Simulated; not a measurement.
**CuF (singlet): wB97M-V, B2PLYP, RKS PBE0, RPA-PBE over a scan of the distance Cu1–F2, def2-TZVPP**

Aim: run CuF (singlet) with these functionals over a scan of the distance Cu1–F2, and hold them against the top wave-function level at the same points.

Method: def2-TZVPP, all electrons in the functionals, frozen cores in the correlation of double hybrids and RPA; program: unnamed code, Gaussian basis.

Plan: wB97M-V, B2PLYP, RKS PBE0, RPA-PBE, at 1.580 Å; 1.765 Å; 1.978 Å; 2.412 Å; 3.320 Å; 4.844 Å (not every functional at every point).

3 further runs of the same task are left out: 3 for a known fault of the program. Runs told in other sessions of the task aren't counted.

## 1. The geometry

The geometry derives from a PBE0/def2-TZVP stationary point (not a proven minimum). One bond is set to the value named and the two fragments are kept rigid.

2 atoms, charge 0, spin multiplicity 1.

Atoms are counted from 1 here; the program's logs count them from 0.

Bond lengths: Cu1–F2 1.978 Å.

No dispersion term is added; wB97M-V holds VV10 nonlocal correlation.

The geometry shown and the zero of energy belong to the point 1.978 Å. The yardstick, RCCSDT(Q), and other wave-function levels (R restricted, U unrestricted, valence and pair active spaces) come from earlier runs.

## 2. wB97M-V, 1.580 Å

The input, in.yaml:

```yaml
crystal:
  periodic: [false, false, false]
  atoms:
    - {symbol: Cu, position_ang: [0.000000, 0.000000, 0.000000]}
    - {symbol: F, position_ang: [0.000000, 0.000000, 1.580000]}
basis:
  gaussian: {orbitals: def2-TZVPP}
magnetization: {spin_polarized: true, initial_magnetization: 0}
hamiltonian: {xc: {name: wB97M-V}}
output: {forces: true, orbitals: {seedname: orbitals}}
```

On the command line:

```sh
$ dft run in.yaml --threads 1 --pin off --events-out ev --progress --plain --max-ram 2816MiB --backend cpu
```

What it wrote (excerpt; [...] marks lines left out):

```text
Functional definition: wB97M-V
  name "wB97M-V"
  cite "Mardirossian & Head-Gordon, J. Chem. Phys. 144, 214110 (2016) doi:10.1063/1.4952647"
  cite "Becke, J. Chem. Phys. 107, 8554 (1997) doi:10.1063/1.475007"
  cite "Vydrov & Van Voorhis, J. Chem. Phys. 133, 244103 (2010) doi:10.1063/1.3521275"
  # Of w^i u^j: cxij and so on, Table III.
[...]
  gx(w, u) = 1 - cx + cx01*u + cx10*w
  gss(w, u) = css00 + css04*u^4 + css10*w + css20*w^2 + css43*w^4*u^3
  gos(w, u) = cos00 + cos10*w + (cos20 + cos21*u)*w^2 + (cos60 + cos61*u)*w^6
[...]
      + integral(e_c_pw_mod_opposite_spin*gos(b97_w_opposite, b97_u_opposite)) + vv10(b, c)
705 factors; their error is unknown
96 factors; integrals over basis functions are off by at most 2.8e-5 eV
[...]
mean field -47355.32079408 eV, -1740.2759405931 hartree, gradient 7.3e-5 eV, S^2 0.000000; 1 other end points of the search recorded, 0 dependent functions left out
[...]
reference -47355.32083783 eV, -1740.2759422008 hartree; 19, 19 occupied and 76, 76 virtual orbitals, 705 factors
Total energy: -47355.32083783 eV, -1740.2759422008 hartree
Atom 0 at     0.000000     0.000000     0.000000 Å, force     0.000000    -0.000000    -6.390901 eV/Å
Atom 1 at     0.000000     0.000000     1.580000 Å, force    -0.000000     0.000000     6.390901 eV/Å
Dipole moment:     0.000000    -0.000000    -0.946431 e Å
```

It took 11 s on 1 thread of AMD EPYC 7R13, shared host; peak memory 0.35 GiB.

From the report: ⟨S²⟩ of the determinant 0.000 (pure singlet: 0.00).

## 3. wB97M-V, 1.765 Å

The input, in.yaml:

```yaml
crystal:
  periodic: [false, false, false]
  atoms:
    - {symbol: Cu, position_ang: [0.000000, 0.000000, 0.000000]}
    - {symbol: F, position_ang: [0.000000, 0.000000, 1.764798]}
basis:
  gaussian: {orbitals: def2-TZVPP}
magnetization: {spin_polarized: true, initial_magnetization: 0}
hamiltonian: {xc: {name: wB97M-V}}
output: {orbitals: {seedname: orbitals}}
```

The command is unchanged.

What it wrote (excerpt; [...] marks lines left out):

```text
Functional definition: wB97M-V
  name "wB97M-V"
  cite "Mardirossian & Head-Gordon, J. Chem. Phys. 144, 214110 (2016) doi:10.1063/1.4952647"
  cite "Becke, J. Chem. Phys. 107, 8554 (1997) doi:10.1063/1.475007"
  cite "Vydrov & Van Voorhis, J. Chem. Phys. 133, 244103 (2010) doi:10.1063/1.3521275"
  # Of w^i u^j: cxij and so on, Table III.
[...]
  gx(w, u) = 1 - cx + cx01*u + cx10*w
  gss(w, u) = css00 + css04*u^4 + css10*w + css20*w^2 + css43*w^4*u^3
  gos(w, u) = cos00 + cos10*w + (cos20 + cos21*u)*w^2 + (cos60 + cos61*u)*w^6
[...]
      + integral(e_c_pw_mod_opposite_spin*gos(b97_w_opposite, b97_u_opposite)) + vv10(b, c)
705 factors; their error is unknown
96 factors; integrals over basis functions are off by at most 3.8e-5 eV
[...]
mean field -47355.82921031 eV, -1740.2946245448 hartree, gradient 7.0e-5 eV, S^2 0.000000; 1 other end points of the search recorded, 0 dependent functions left out
reference -47355.82925001 eV, -1740.2946260039 hartree; 19, 19 occupied and 76, 76 virtual orbitals, 705 factors
Total energy: -47355.82925001 eV, -1740.2946260039 hartree
```

Wall time 7.5 s (1 thread of AMD EPYC 7R13, shared host); peak memory 0.34 GiB.

From the report: ⟨S²⟩ of the determinant 0.000 (pure singlet: 0.00).

## 4. wB97M-V, 1.978 Å

The input, in.yaml:

```yaml
crystal:
  periodic: [false, false, false]
  atoms:
    - {symbol: Cu, position_ang: [0.000000, 0.000000, 0.000000]}
    - {symbol: F, position_ang: [0.000000, 0.000000, 1.978000]}
basis:
  gaussian: {orbitals: def2-TZVPP}
hamiltonian: {xc: {name: wB97M-V}}
output: {orbitals: {seedname: orbitals}}
```

The command is unchanged.

What it wrote (excerpt; [...] marks lines left out):

```text
Functional definition: wB97M-V
  name "wB97M-V"
  cite "Mardirossian & Head-Gordon, J. Chem. Phys. 144, 214110 (2016) doi:10.1063/1.4952647"
  cite "Becke, J. Chem. Phys. 107, 8554 (1997) doi:10.1063/1.475007"
  cite "Vydrov & Van Voorhis, J. Chem. Phys. 133, 244103 (2010) doi:10.1063/1.3521275"
  # Of w^i u^j: cxij and so on, Table III.
[...]
  gx(w, u) = 1 - cx + cx01*u + cx10*w
  gss(w, u) = css00 + css04*u^4 + css10*w + css20*w^2 + css43*w^4*u^3
  gos(w, u) = cos00 + cos10*w + (cos20 + cos21*u)*w^2 + (cos60 + cos61*u)*w^6
[...]
      + integral(e_c_pw_mod_opposite_spin*gos(b97_w_opposite, b97_u_opposite)) + vv10(b, c)
705 factors; their error is unknown
96 factors; integrals over basis functions are off by at most 5.2e-5 eV
[...]
mean field -47355.53949496 eV, -1740.2839777021 hartree, gradient 2.3e-5 eV, S^2 0.000000; 0 other end points of the search recorded, 0 dependent functions left out
reference -47355.53953008 eV, -1740.2839789928 hartree; 19, 19 occupied and 76, 76 virtual orbitals, 705 factors
Total energy: -47355.53953008 eV, -1740.2839789928 hartree
```

It took 3.7 s on 1 thread of AMD EPYC 7R13, shared host.

## 5. wB97M-V, 2.412 Å

Changes to in.yaml since step 4:

```diff
@@ -4,3 +4,3 @@
     - {symbol: Cu, position_ang: [0.000000, 0.000000, 0.000000]}
-    - {symbol: F, position_ang: [0.000000, 0.000000, 1.978000]}
+    - {symbol: F, position_ang: [0.000000, 0.000000, 2.412000]}
 basis:
```

Launched as before.

What it wrote (excerpt; [...] marks lines left out):

```text
Functional definition: wB97M-V
  name "wB97M-V"
  cite "Mardirossian & Head-Gordon, J. Chem. Phys. 144, 214110 (2016) doi:10.1063/1.4952647"
  cite "Becke, J. Chem. Phys. 107, 8554 (1997) doi:10.1063/1.475007"
  cite "Vydrov & Van Voorhis, J. Chem. Phys. 133, 244103 (2010) doi:10.1063/1.3521275"
  # Of w^i u^j: cxij and so on, Table III.
[...]
  gx(w, u) = 1 - cx + cx01*u + cx10*w
  gss(w, u) = css00 + css04*u^4 + css10*w + css20*w^2 + css43*w^4*u^3
  gos(w, u) = cos00 + cos10*w + (cos20 + cos21*u)*w^2 + (cos60 + cos61*u)*w^6
[...]
      + integral(e_c_pw_mod_opposite_spin*gos(b97_w_opposite, b97_u_opposite)) + vv10(b, c)
705 factors; their error is unknown
96 factors; integrals over basis functions are off by at most 6.3e-5 eV
[...]
mean field -47354.30267409 eV, -1740.2385253736 hartree, gradient 2.7e-5 eV, S^2 0.000000; 0 other end points of the search recorded, 0 dependent functions left out
reference -47354.30271026 eV, -1740.2385267029 hartree; 19, 19 occupied and 76, 76 virtual orbitals, 705 factors
Total energy: -47354.30271026 eV, -1740.2385267029 hartree
```

Wall time 3.2 s (1 thread of AMD EPYC 7R13, shared host).

From 1.978 Å: +28.5 kcal/mol.

## 6. wB97M-V, 3.320 Å

The input, in.yaml:

```yaml
crystal:
  periodic: [false, false, false]
  atoms:
    - {symbol: Cu, position_ang: [0.000000, 0.000000, 0.000000]}
    - {symbol: F, position_ang: [0.000000, 0.000000, 3.320000]}
basis:
  gaussian: {orbitals: def2-TZVPP}
magnetization: {spin_polarized: true, initial_magnetization: 0}
hamiltonian: {xc: {name: wB97M-V}}
output: {forces: true, orbitals: {seedname: orbitals}}
```

The command is unchanged.

What it wrote (excerpt; [...] marks lines left out):

```text
Functional definition: wB97M-V
  name "wB97M-V"
  cite "Mardirossian & Head-Gordon, J. Chem. Phys. 144, 214110 (2016) doi:10.1063/1.4952647"
  cite "Becke, J. Chem. Phys. 107, 8554 (1997) doi:10.1063/1.475007"
  cite "Vydrov & Van Voorhis, J. Chem. Phys. 133, 244103 (2010) doi:10.1063/1.3521275"
  # Of w^i u^j: cxij and so on, Table III.
[...]
  gx(w, u) = 1 - cx + cx01*u + cx10*w
  gss(w, u) = css00 + css04*u^4 + css10*w + css20*w^2 + css43*w^4*u^3
  gos(w, u) = cos00 + cos10*w + (cos20 + cos21*u)*w^2 + (cos60 + cos61*u)*w^6
[...]
      + integral(e_c_pw_mod_opposite_spin*gos(b97_w_opposite, b97_u_opposite)) + vv10(b, c)
705 factors; their error is unknown
96 factors; integrals over basis functions are off by at most 6.5e-5 eV
[...]
mean field -47352.35113456 eV, -1740.1668076186 hartree, gradient 2.2e-5 eV, S^2 0.383070; 5 other end points of the search recorded, 0 dependent functions left out
[...]
reference -47352.35117630 eV, -1740.1668091527 hartree; 19, 19 occupied and 76, 76 virtual orbitals, 705 factors
Total energy: -47352.35117630 eV, -1740.1668091527 hartree
Atom 0 at     0.000000     0.000000     0.000000 Å, force     0.000000    -0.000000     1.226334 eV/Å
Atom 1 at     0.000000     0.000000     3.320000 Å, force    -0.000000     0.000000    -1.226334 eV/Å
Dipole moment:     0.000000     0.000000    -1.731620 e Å
```

Run time: 27 s. Hardware: 1 thread of AMD EPYC 7R13, shared host; peak memory 0.39 GiB.

From the report: ⟨S²⟩ of the determinant 0.383 (pure singlet: 0.00).

From 1.978 Å: +73.5 kcal/mol.

## 7. wB97M-V, 4.844 Å

Changes to in.yaml since step 6:

```diff
@@ -4,3 +4,3 @@
     - {symbol: Cu, position_ang: [0.000000, 0.000000, 0.000000]}
-    - {symbol: F, position_ang: [0.000000, 0.000000, 3.320000]}
+    - {symbol: F, position_ang: [0.000000, 0.000000, 4.844000]}
 basis:
```

The command is unchanged.

What it wrote (excerpt; [...] marks lines left out):

```text
Functional definition: wB97M-V
  name "wB97M-V"
  cite "Mardirossian & Head-Gordon, J. Chem. Phys. 144, 214110 (2016) doi:10.1063/1.4952647"
  cite "Becke, J. Chem. Phys. 107, 8554 (1997) doi:10.1063/1.475007"
  cite "Vydrov & Van Voorhis, J. Chem. Phys. 133, 244103 (2010) doi:10.1063/1.3521275"
  # Of w^i u^j: cxij and so on, Table III.
[...]
  gx(w, u) = 1 - cx + cx01*u + cx10*w
  gss(w, u) = css00 + css04*u^4 + css10*w + css20*w^2 + css43*w^4*u^3
  gos(w, u) = cos00 + cos10*w + (cos20 + cos21*u)*w^2 + (cos60 + cos61*u)*w^6
[...]
      + integral(e_c_pw_mod_opposite_spin*gos(b97_w_opposite, b97_u_opposite)) + vv10(b, c)
705 factors; their error is unknown
96 factors; integrals over basis functions are off by at most 6.6e-5 eV
[...]
mean field -47351.62968540 eV, -1740.1402948509 hartree, gradient 4.7e-9 eV, S^2 0.947132; 10 other end points of the search recorded, 0 dependent functions left out
[...]
reference -47351.62972532 eV, -1740.1402963181 hartree; 19, 19 occupied and 76, 76 virtual orbitals, 705 factors
Total energy: -47351.62972532 eV, -1740.1402963181 hartree
Atom 0 at     0.000000     0.000000     0.000000 Å, force     0.000000    -0.000000     0.076473 eV/Å
Atom 1 at     0.000000     0.000000     4.844000 Å, force     0.000000    -0.000000    -0.076473 eV/Å
Dipole moment:     0.000000    -0.000000    -0.279096 e Å
```

It took 74 s on 1 thread of AMD EPYC 7R13, shared host; peak memory 0.41 GiB.

From the report: ⟨S²⟩ of the determinant 0.947 (pure singlet: 0.00). The determinant of wB97M-V (⟨S²⟩ 0.95) is far from a pure spin state, so its energy mixes those of several spin states; that is harmless only where they are near-degenerate.

From 1.978 Å: +90.2 kcal/mol.

## 8. B2PLYP, 1.580 Å

The input, in.yaml:

```yaml
crystal:
  periodic: [false, false, false]
  atoms:
    - {symbol: Cu, position_ang: [0.000000, 0.000000, 0.000000]}
    - {symbol: F, position_ang: [0.000000, 0.000000, 1.580000]}
basis:
  gaussian: {orbitals: def2-TZVPP}
magnetization: {spin_polarized: true, initial_magnetization: 0}
hamiltonian: {xc: {name: B2PLYP}}
correlation: {electrons: outside_noble_gas}
```

The command is unchanged.

What it wrote (excerpt; [...] marks lines left out):

```text
Functional definition: B2PLYP
  name "B2PLYP"
  cite "Grimme, J. Chem. Phys. 124, 034108 (2006) doi:10.1063/1.2148954"
  cite "Becke, Phys. Rev. A 38, 3098 (1988) doi:10.1103/PhysRevA.38.3098"
  cite "Lee, Yang & Parr, Phys. Rev. B 37, 785 (1988) doi:10.1103/PhysRevB.37.785"
[...]
667 factors; integrals over basis functions are off by at most 9.0e-4 eV
[...]
mean field -47342.67531197 eV, -1739.8112276970 hartree, gradient 1.6e-6 eV, S^2 0.000000; 5 other end points of the search recorded, 0 dependent functions left out
10 core orbitals not correlated: weight in the atoms' cores, before any rotation towards them, 1.000 or more for the frozen orbitals, at most 0.000 for the correlated occupied ones
reference -47342.67542549 eV, -1739.8112318689 hartree; 9, 9 occupied and 76, 76 virtual orbitals, 667 factors
second order -25.40072266 eV of doubles, -0.00000000 eV of singles
Total energy: -47349.53362061 eV, -1740.0632658908 hartree
```

Wall time 12 s (1 thread of AMD EPYC 7R13, shared host); peak memory 0.28 GiB.

From the report: ⟨S²⟩ of the determinant 0.000 (pure singlet: 0.00).

## 9. B2PLYP, 1.765 Å

Changes to in.yaml since step 8:

```diff
@@ -4,3 +4,3 @@
     - {symbol: Cu, position_ang: [0.000000, 0.000000, 0.000000]}
-    - {symbol: F, position_ang: [0.000000, 0.000000, 1.580000]}
+    - {symbol: F, position_ang: [0.000000, 0.000000, 1.764798]}
 basis:
```

Launched as before.

What it wrote (excerpt; [...] marks lines left out):

```text
Functional definition: B2PLYP
  name "B2PLYP"
  cite "Grimme, J. Chem. Phys. 124, 034108 (2006) doi:10.1063/1.2148954"
  cite "Becke, Phys. Rev. A 38, 3098 (1988) doi:10.1103/PhysRevA.38.3098"
  cite "Lee, Yang & Parr, Phys. Rev. B 37, 785 (1988) doi:10.1103/PhysRevB.37.785"
[...]
660 factors; integrals over basis functions are off by at most 1.4e-3 eV
[...]
mean field -47343.25854415 eV, -1739.8326610841 hartree, gradient 2.0e-6 eV, S^2 0.000000; 4 other end points of the search recorded, 0 dependent functions left out
10 core orbitals not correlated: weight in the atoms' cores, before any rotation towards them, 1.000 or more for the frozen orbitals, at most 0.000 for the correlated occupied ones
reference -47343.25865529 eV, -1739.8326651688 hartree; 9, 9 occupied and 76, 76 virtual orbitals, 660 factors
second order -24.93387978 eV of doubles, -0.00000000 eV of singles
Total energy: -47349.99080284 eV, -1740.0800670277 hartree
```

It took 6.5 s on 1 thread of AMD EPYC 7R13, shared host; peak memory 0.27 GiB.

From the report: ⟨S²⟩ of the determinant 0.000 (pure singlet: 0.00).

## 10. B2PLYP, 1.978 Å

The input, in.yaml:

```yaml
crystal:
  periodic: [false, false, false]
  atoms:
    - {symbol: Cu, position_ang: [0.000000, 0.000000, 0.000000]}
    - {symbol: F, position_ang: [0.000000, 0.000000, 1.978000]}
basis:
  gaussian: {orbitals: def2-TZVPP}
hamiltonian: {xc: {name: B2PLYP}}
correlation: {electrons: outside_noble_gas}
```

The command is unchanged.

What it wrote (excerpt; [...] marks lines left out):

```text
Functional definition: B2PLYP
  name "B2PLYP"
  cite "Grimme, J. Chem. Phys. 124, 034108 (2006) doi:10.1063/1.2148954"
  cite "Becke, Phys. Rev. A 38, 3098 (1988) doi:10.1103/PhysRevA.38.3098"
  cite "Lee, Yang & Parr, Phys. Rev. B 37, 785 (1988) doi:10.1103/PhysRevB.37.785"
[...]
660 factors; integrals over basis functions are off by at most 1.2e-3 eV
[...]
mean field -47343.02405517 eV, -1739.8240437731 hartree, gradient 2.7e-6 eV, S^2 0.000000; 0 other end points of the search recorded, 0 dependent functions left out
10 core orbitals not correlated: weight in the atoms' cores, before any rotation towards them, 1.000 or more for the frozen orbitals, at most 0.000 for the correlated occupied ones
reference -47343.02416395 eV, -1739.8240477708 hartree; 9, 9 occupied and 76, 76 virtual orbitals, 660 factors
second order -24.64269986 eV of doubles, -0.00000000 eV of singles
Total energy: -47349.67769291 eV, -1740.0685604503 hartree
```

Run time: 2.1 s. Hardware: 1 thread of AMD EPYC 7R13, shared host.

## 11. B2PLYP, 2.412 Å

Changes to in.yaml since step 10:

```diff
@@ -4,3 +4,3 @@
     - {symbol: Cu, position_ang: [0.000000, 0.000000, 0.000000]}
-    - {symbol: F, position_ang: [0.000000, 0.000000, 1.978000]}
+    - {symbol: F, position_ang: [0.000000, 0.000000, 2.412000]}
 basis:
```

Same command.

What it wrote (excerpt; [...] marks lines left out):

```text
Functional definition: B2PLYP
  name "B2PLYP"
  cite "Grimme, J. Chem. Phys. 124, 034108 (2006) doi:10.1063/1.2148954"
  cite "Becke, Phys. Rev. A 38, 3098 (1988) doi:10.1103/PhysRevA.38.3098"
  cite "Lee, Yang & Parr, Phys. Rev. B 37, 785 (1988) doi:10.1103/PhysRevB.37.785"
[...]
662 factors; integrals over basis functions are off by at most 1.1e-3 eV
[...]
mean field -47341.84908977 eV, -1739.7808645912 hartree, gradient 3.3e-6 eV, S^2 0.000000; 0 other end points of the search recorded, 0 dependent functions left out
10 core orbitals not correlated: weight in the atoms' cores, before any rotation towards them, 1.000 or more for the frozen orbitals, at most 0.000 for the correlated occupied ones
reference -47341.84919887 eV, -1739.7808686004 hartree; 9, 9 occupied and 76, 76 virtual orbitals, 662 factors
second order -24.49007399 eV of doubles, -0.00000000 eV of singles
Total energy: -47348.46151884 eV, -1740.0238668776 hartree
```

It took 2.1 s on 1 thread of AMD EPYC 7R13, shared host.

From 1.978 Å: +28.0 kcal/mol.

## 12. B2PLYP, 3.320 Å

The input, in.yaml:

```yaml
crystal:
  periodic: [false, false, false]
  atoms:
    - {symbol: Cu, position_ang: [0.000000, 0.000000, 0.000000]}
    - {symbol: F, position_ang: [0.000000, 0.000000, 3.320000]}
basis:
  gaussian: {orbitals: def2-TZVPP}
magnetization: {spin_polarized: true, initial_magnetization: 0}
hamiltonian: {xc: {name: B2PLYP}}
correlation: {electrons: outside_noble_gas}
```

Same command.

What it wrote (excerpt; [...] marks lines left out):

```text
Functional definition: B2PLYP
  name "B2PLYP"
  cite "Grimme, J. Chem. Phys. 124, 034108 (2006) doi:10.1063/1.2148954"
  cite "Becke, Phys. Rev. A 38, 3098 (1988) doi:10.1103/PhysRevA.38.3098"
  cite "Lee, Yang & Parr, Phys. Rev. B 37, 785 (1988) doi:10.1103/PhysRevB.37.785"
[...]
662 factors; integrals over basis functions are off by at most 1.1e-3 eV
[...]
mean field -47340.33146185 eV, -1739.7250927937 hartree, gradient 5.7e-6 eV, S^2 0.683625; 12 other end points of the search recorded, 0 dependent functions left out
10 core orbitals not correlated: weight in the atoms' cores, before any rotation towards them, 1.000 or more for the frozen orbitals, at most 0.000 for the correlated occupied ones
reference -47340.33158522 eV, -1739.7250973275 hartree; 9, 9 occupied and 76, 76 virtual orbitals, 662 factors
second order -23.10239811 eV of doubles, -0.00000000 eV of singles
Total energy: -47346.56923271 eV, -1739.9543266447 hartree
```

Run time: 23 s. Hardware: 1 thread of AMD EPYC 7R13, shared host; peak memory 0.29 GiB.

From the report: ⟨S²⟩ of the determinant 0.684 (pure singlet: 0.00). The determinant of B2PLYP (⟨S²⟩ 0.68) is far from a pure spin state, so its energy mixes those of several spin states; that is harmless only where they are near-degenerate.

From 1.978 Å: +71.7 kcal/mol.

## 13. B2PLYP, 4.844 Å

Changes to in.yaml since step 12:

```diff
@@ -4,3 +4,3 @@
     - {symbol: Cu, position_ang: [0.000000, 0.000000, 0.000000]}
-    - {symbol: F, position_ang: [0.000000, 0.000000, 3.320000]}
+    - {symbol: F, position_ang: [0.000000, 0.000000, 4.844000]}
 basis:
```

Same command.

What it wrote (excerpt; [...] marks lines left out):

```text
Functional definition: B2PLYP
  name "B2PLYP"
  cite "Grimme, J. Chem. Phys. 124, 034108 (2006) doi:10.1063/1.2148954"
  cite "Becke, Phys. Rev. A 38, 3098 (1988) doi:10.1103/PhysRevA.38.3098"
  cite "Lee, Yang & Parr, Phys. Rev. B 37, 785 (1988) doi:10.1103/PhysRevB.37.785"
[...]
658 factors; integrals over basis functions are off by at most 1.9e-3 eV
[...]
mean field -47339.97802636 eV, -1739.7121042791 hartree, gradient 2.9e-6 eV, S^2 0.986463; 12 other end points of the search recorded, 0 dependent functions left out
10 core orbitals not correlated: weight in the atoms' cores, before any rotation towards them, 1.000 or more for the frozen orbitals, at most 0.000 for the correlated occupied ones
reference -47339.97815207 eV, -1739.7121088989 hartree; 9, 9 occupied and 76, 76 virtual orbitals, 658 factors
second order -22.00395162 eV of doubles, -0.00000000 eV of singles
Total energy: -47345.91921901 eV, -1739.9304390818 hartree
```

Run time: 22 s. Hardware: 1 thread of AMD EPYC 7R13, shared host; peak memory 0.29 GiB.

From the report: ⟨S²⟩ of the determinant 0.986 (pure singlet: 0.00). The determinant of B2PLYP (⟨S²⟩ 0.99) is far from a pure spin state, so its energy mixes those of several spin states; that is harmless only where they are near-degenerate.

From 1.978 Å: +86.7 kcal/mol.

(Continued in part 2 of 2.)
